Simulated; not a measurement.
# CH₂F₄Ge: a spread of methods and bases

Aim: run CH₂F₄Ge under a spread of inputs, and see what each costs and gives.

Program: an electronic-structure code, Gaussian basis. Level of theory: the settings change from run to run. These are calculated values, not measurements.

## 1. The relaxed structure

An earlier PBE0-D4 in a triple-zeta def2 set relaxation fixed the geometry.

SMILES `[F][GeH2][C](F)(F)F`, 8 atoms, charge 0, spin multiplicity 1.

Atoms are counted from 1 here; the program's logs count them from 0.

Bond lengths: F1–Ge2 1.733 Å, Ge2–C3 2.007 Å, Ge2–H7 1.529 Å, Ge2–H8 1.529 Å, C3–F4 1.338 Å, C3–F5 1.346 Å, C3–F6 1.338 Å. Angles: F1–Ge2–C3 105.0°, F1–Ge2–H7 107.7°, F1–Ge2–H8 107.7°, C3–Ge2–H7 110.0°, C3–Ge2–H8 110.0°, H7–Ge2–H8 115.7°, Ge2–C3–F4 112.3°, Ge2–C3–F5 109.9°, Ge2–C3–F6 112.3°, F4–C3–F5 107.3°, F4–C3–F6 107.5°, F5–C3–F6 107.3°.

## 2. PBE0-DH/aug-pcseg-2

Set apart from the defaults: multiplicity 3.

File in.yaml:

```yaml
crystal:
  periodic: [false, false, false]
  atoms:
    - {symbol: F, position_ang: [-1.251219, -1.751951, 0.323457]}
    - {symbol: Ge, position_ang: [0.279231, -0.961997, 0.133978]}
    - {symbol: C, position_ang: [-0.166258, 0.973354, -0.155734]}
    - {symbol: F, position_ang: [-0.911982, 1.164369, -1.249839]}
    - {symbol: F, position_ang: [0.965693, 1.684652, -0.313528]}
    - {symbol: F, position_ang: [-0.827687, 1.502571, 0.879655]}
    - {symbol: H, position_ang: [0.948946, -1.537555, -1.114532]}
    - {symbol: H, position_ang: [1.055274, -1.130543, 1.440844]}
basis:
  gaussian: {orbitals: aug-pcseg-2}
magnetization: {spin_polarized: true, initial_magnetization: 2}
hamiltonian: {xc: {name: PBE0-DH}}
output: {forces: true}
```

Launch:

```bash
$ dft run in.yaml --threads 4 --pin off --events-out ev --progress --plain --max-ram 10444MiB
```

Standard output (excerpt; [...] marks lines left out):

```text
Functional definition: PBE0-DH
  name "PBE0-DH"
  cite "Brémond & Adamo, J. Chem. Phys. 135, 024106 (2011) doi:10.1063/1.3604569"
  cite "Perdew, Burke & Ernzerhof, Phys. Rev. Lett. 77, 3865 (1996) doi:10.1103/PhysRevLett.77.3865"
[...]
2177 factors; integrals over basis functions are off by at most 8.6e-4 eV
[...]
mean field -68427.09852248 eV, -2514.6494891478 hartree, gradient 9.1e-6 eV, S^2 2.008069; 7 other end points of the search recorded, 0 dependent functions left out
14 core orbitals not correlated: weight in the atoms' cores, before any rotation towards them, 1.000 or more for the frozen orbitals, at most 0.000 for the correlated occupied ones
reference -68427.09857453 eV, -2514.6494910608 hartree; 25, 23 occupied and 296, 298 virtual orbitals, 2177 factors
second order -44.96515550 eV of doubles, -0.00000000 eV of singles
[...]
Total energy: -68432.71921897 eV, -2514.8560459341 hartree
Atom 0 at    -1.251219    -1.751951     0.323457 Å, force    -1.422513    -0.036594     0.065214 eV/Å
Atom 1 at     0.279231    -0.961997     0.133978 Å, force     3.149263    -2.758988     0.306905 eV/Å
Atom 2 at    -0.166258     0.973354    -0.155734 Å, force    -1.699242     4.835645    -0.705101 eV/Å
Atom 3 at    -0.911982     1.164369    -1.249839 Å, force     0.893018    -0.907556     0.592285 eV/Å
Atom 4 at     0.965693     1.684652    -0.313528 Å, force    -0.788248    -0.875306     0.172562 eV/Å
Atom 5 at    -0.827687     1.502571     0.879655 Å, force     0.854847    -1.052452    -0.346205 eV/Å
Atom 6 at     0.948946    -1.537555    -1.114532 Å, force    -0.504813     0.354615    -0.311677 eV/Å
Atom 7 at     1.055274    -1.130543     1.440844 Å, force    -0.482312     0.440635     0.226017 eV/Å
Dipole moment:     0.166733     0.359334    -0.064015 e Å
```

Run time: 2.2 min. Hardware: 4 threads of Arm Neoverse V1, shared host; peak memory 2.3 GiB.

Largest force 5.174 eV/Å, dipole 1.93 D, ⟨S²⟩ 2.008.

## 3. PBE0/pcseg-2

in.yaml, as its differences from that of step 2:

```diff
@@ -12,5 +12,4 @@
 basis:
-  gaussian: {orbitals: aug-pcseg-2}
-magnetization: {spin_polarized: true, initial_magnetization: 2}
-hamiltonian: {xc: {name: PBE0-DH}}
+  gaussian: {orbitals: pcseg-2}
+hamiltonian: {xc: {name: PBE0}}
 output: {forces: true}
```

The command is unchanged.

Standard output (excerpt; [...] marks lines left out):

```text
Functional definition: PBE0
  name "PBE0"
  cite "Adamo & Barone, J. Chem. Phys. 110, 6158 (1999) doi:10.1063/1.478522"
  cite "Perdew, Burke & Ernzerhof, Phys. Rev. Lett. 77, 3865 (1996) doi:10.1103/PhysRevLett.77.3865"
  parent pbe
[...]
1279 factors; their error is unknown
[...]
mean field -68443.56951400 eV, -2515.2547869216 hartree, gradient 3.9e-5 eV, S^2 0.000000; 0 other end points of the search recorded, 0 dependent functions left out
[...]
reference -68443.56954487 eV, -2515.2547880562 hartree; 38, 38 occupied and 183, 183 virtual orbitals, 1279 factors
Total energy: -68443.56954487 eV, -2515.2547880562 hartree
Atom 0 at    -1.251219    -1.751951     0.323457 Å, force     0.046054     0.020516    -0.005248 eV/Å
Atom 1 at     0.279231    -0.961997     0.133978 Å, force    -0.002902    -0.070697     0.011329 eV/Å
Atom 2 at    -0.166258     0.973354    -0.155734 Å, force    -0.009527     0.030872    -0.004604 eV/Å
Atom 3 at    -0.911982     1.164369    -1.249839 Å, force     0.003244     0.003236     0.004760 eV/Å
Atom 4 at     0.965693     1.684652    -0.313528 Å, force    -0.004747    -0.001454     0.000305 eV/Å
Atom 5 at    -0.827687     1.502571     0.879655 Å, force     0.002941     0.001572    -0.005603 eV/Å
Atom 6 at     0.948946    -1.537555    -1.114532 Å, force    -0.016602     0.011335     0.020493 eV/Å
Atom 7 at     1.055274    -1.130543     1.440844 Å, force    -0.018461     0.004619    -0.021432 eV/Å
Dipole moment:     0.469418    -0.213354     0.014457 e Å
```

Wall time 3.8 s (4 threads of Arm Neoverse V1, shared host); peak memory 0.65 GiB.

Largest force 0.072 eV/Å, dipole 2.48 D.

## 4. wB97X/cc-pVTZ

in.yaml, as its differences from that of step 3:

```diff
@@ -12,4 +12,4 @@
 basis:
-  gaussian: {orbitals: pcseg-2}
-hamiltonian: {xc: {name: PBE0}}
+  gaussian: {orbitals: cc-pVTZ}
+hamiltonian: {xc: {name: wB97X}}
 output: {forces: true}
```

Same command.

Standard output (excerpt; [...] marks lines left out):

```text
Functional definition: wB97X
  name "wB97X"
  cite "Chai & Head-Gordon, J. Chem. Phys. 128, 084106 (2008) doi:10.1063/1.2834918"
  cite "Becke, J. Chem. Phys. 107, 8554 (1997) doi:10.1063/1.475007"
[...]
  # The coefficients of nought are those of the uniform gas.
[...]
      + exact_x_lr(omega)
[...]
      + integral(e_c_pw_opposite_spin*poly(b97_u_opposite, 1, cos1, cos2, cos3, cos4))
1275 factors; their error is unknown
260 factors; integrals over basis functions are off by at most 5.8e-6 eV
[...]
mean field -68460.39172350 eV, -2515.8729917185 hartree, gradient 5.2e-5 eV, S^2 0.000000; 0 other end points of the search recorded, 0 dependent functions left out
[...]
reference -68460.39169617 eV, -2515.8729907141 hartree; 38, 38 occupied and 183, 183 virtual orbitals, 1275 factors
Total energy: -68460.39169617 eV, -2515.8729907141 hartree
Atom 0 at    -1.251219    -1.751951     0.323457 Å, force    -0.019521    -0.014540     0.003069 eV/Å
Atom 1 at     0.279231    -0.961997     0.133978 Å, force     0.081545     0.086062    -0.017168 eV/Å
Atom 2 at    -0.166258     0.973354    -0.155734 Å, force     0.070851    -0.336462     0.050519 eV/Å
Atom 3 at    -0.911982     1.164369    -1.249839 Å, force    -0.102774     0.024911    -0.158980 eV/Å
Atom 4 at     0.965693     1.684652    -0.313528 Å, force     0.161603     0.102881    -0.022854 eV/Å
Atom 5 at    -0.827687     1.502571     0.879655 Å, force    -0.090412     0.074150     0.151087 eV/Å
Atom 6 at     0.948946    -1.537555    -1.114532 Å, force    -0.046675     0.046486     0.091120 eV/Å
Atom 7 at     1.055274    -1.130543     1.440844 Å, force    -0.054616     0.016512    -0.096792 eV/Å
Dipole moment:     0.453058    -0.200364     0.013068 e Å
```

Run time: 8 s. Hardware: 4 threads of Arm Neoverse V1, shared host; peak memory 0.79 GiB.

Largest force 0.348 eV/Å, dipole 2.38 D.

## 5. revPBE/aug-cc-pVTZ

Options: atoms shaken by 0.03 Å, a grid of angular degree 23, D4 dispersion, the search for lower states set to off.

File in.yaml:

```yaml
crystal:
  periodic: [false, false, false]
  atoms:
    - {symbol: F, position_ang: [-1.228018, -1.808713, 0.295462]}
    - {symbol: Ge, position_ang: [0.291641, -0.954982, 0.131317]}
    - {symbol: C, position_ang: [-0.201117, 0.986614, -0.174980]}
    - {symbol: F, position_ang: [-0.922361, 1.163250, -1.261164]}
    - {symbol: F, position_ang: [0.997946, 1.728101, -0.303023]}
    - {symbol: F, position_ang: [-0.828164, 1.450778, 0.912608]}
    - {symbol: H, position_ang: [0.931932, -1.535704, -1.131888]}
    - {symbol: H, position_ang: [1.047073, -1.158175, 1.489043]}
basis:
  gaussian: {orbitals: aug-cc-pVTZ, final_grid: {core_spheres: 8, valence_spheres: 7, degree: 23}}
hamiltonian: {xc: {name: revPBE}, dispersion: d4}
scf: {lower_state_search: off}
output: {forces: true}
```

Same command.

Standard output (excerpt; [...] marks lines left out):

```text
Functional definition: revPBE
  name "revPBE"
  cite "Zhang & Yang, Phys. Rev. Lett. 80, 890 (1998) doi:10.1103/PhysRevLett.80.890"
  cite "Perdew, Burke & Ernzerhof, Phys. Rev. Lett. 77, 3865 (1996) doi:10.1103/PhysRevLett.77.3865"
[...]
1584 factors; their error is unknown
[...]
mean field -68453.47728710 eV, -2515.6188908675 hartree, gradient 9.2e-6 eV, S^2 0.000000; 0 other end points of the search recorded, 0 dependent functions left out
[...]
reference -68453.47736137 eV, -2515.6188935969 hartree; 38, 38 occupied and 297, 297 virtual orbitals, 1584 factors
Total energy: -68453.94408284 eV, -2515.6360452947 hartree
Atom 0 at    -1.228018    -1.808713     0.295462 Å, force    -0.420027    -0.136707     0.070891 eV/Å
Atom 1 at     0.291641    -0.954982     0.131317 Å, force     0.458234    -0.099153     0.281307 eV/Å
Atom 2 at    -0.201117     0.986614    -0.174980 Å, force     2.102203    -0.835429     0.798220 eV/Å
Atom 3 at    -0.922361     1.163250    -1.261164 Å, force    -0.830424     0.570085    -0.965109 eV/Å
Atom 4 at     0.997946     1.728101    -0.303023 Å, force    -0.718490    -0.248021    -0.090394 eV/Å
Atom 5 at    -0.828164     1.450778     0.912608 Å, force    -0.671366     0.683744     0.405316 eV/Å
Atom 6 at     0.931932    -1.535704    -1.131888 Å, force     0.210059    -0.058949    -0.121246 eV/Å
Atom 7 at     1.047073    -1.158175     1.489043 Å, force    -0.130189     0.124430    -0.378985 eV/Å
Dipole moment:     0.349789    -0.127581    -0.008990 e Å
Checks for a lower state left out: stability, starts, cluster_reference, orbital_swaps, neighbouring_geometries, increment
```

Wall time 2.5 s (4 threads of Arm Neoverse V1, shared host); peak memory 0.59 GiB.

Largest force 2.399 eV/Å, dipole 1.79 D.

## 6. r2SCANh/pcseg-2

This run has unrestricted orbitals, atoms shaken by 0.03 Å, a point charge of -1.00 e beside it, D3(BJ) dispersion, relativity set to scalar.

File in.yaml:

```yaml
crystal:
  periodic: [false, false, false]
  atoms:
    - {symbol: F, position_ang: [-1.259117, -1.736488, 0.318590]}
    - {symbol: Ge, position_ang: [0.220903, -0.929706, 0.133671]}
    - {symbol: C, position_ang: [-0.180444, 0.898843, -0.147042]}
    - {symbol: F, position_ang: [-0.902826, 1.167067, -1.307276]}
    - {symbol: F, position_ang: [1.018425, 1.683392, -0.263296]}
    - {symbol: F, position_ang: [-0.820229, 1.497619, 0.911942]}
    - {symbol: H, position_ang: [0.933513, -1.519929, -1.098660]}
    - {symbol: H, position_ang: [1.066193, -1.146384, 1.482770]}
basis:
  gaussian: {orbitals: pcseg-2, point_charges: [{charge: -1.00, position_ang: [3.747, -0.408, -0.200]}]}
magnetization: {spin_polarized: true, initial_magnetization: 0}
hamiltonian: {xc: {name: r2SCANh}, dispersion: d3bj, pseudopotentials: {relativity: scalar}}
```

Same command.

Standard output (excerpt; [...] marks lines left out):

```text
Warning: the engine holds no damping parameters fitted to this dispersion correction and functional, so the run takes those fitted to r2scanh beside the three-body term, which d3bj leaves out (hamiltonian.dispersion, under Limitations)
Functional definition: r2SCANh
  name "r2SCANh"
  cite "Bursch, Neugebauer, Ehlert & Grimme, J. Chem. Phys. 156, 134105 (2022) doi:10.1063/5.0086040"
  cite "Furness, Kaplan, Ning, Perdew & Sun, J. Phys. Chem. Lett. 11, 8208 (2020) doi:10.1021/acs.jpclett.0c02405"
  cite "Furness, Kaplan, Ning, Perdew & Sun, J. Phys. Chem. Lett. 11, 9248 (2020) doi:10.1021/acs.jpclett.0c03077"
  parent r2scan
[...]
1256 factors; their error is unknown
[...]
mean field -68934.56389856 eV, -2533.2984977465 hartree, gradient 2.2e-5 eV, S^2 0.000000; 0 other end points of the search recorded, 0 dependent functions left out
reference -68934.56391223 eV, -2533.2984982489 hartree; 38, 38 occupied and 183, 183 virtual orbitals, 1256 factors
Total energy: -68934.60102860 eV, -2533.2998622502 hartree
Relativity: scalar
```

It took 10 s on 4 threads of Arm Neoverse V1, shared host; peak memory 0.92 GiB.

⟨S²⟩ 0.000.

[end of part 1 of 2]
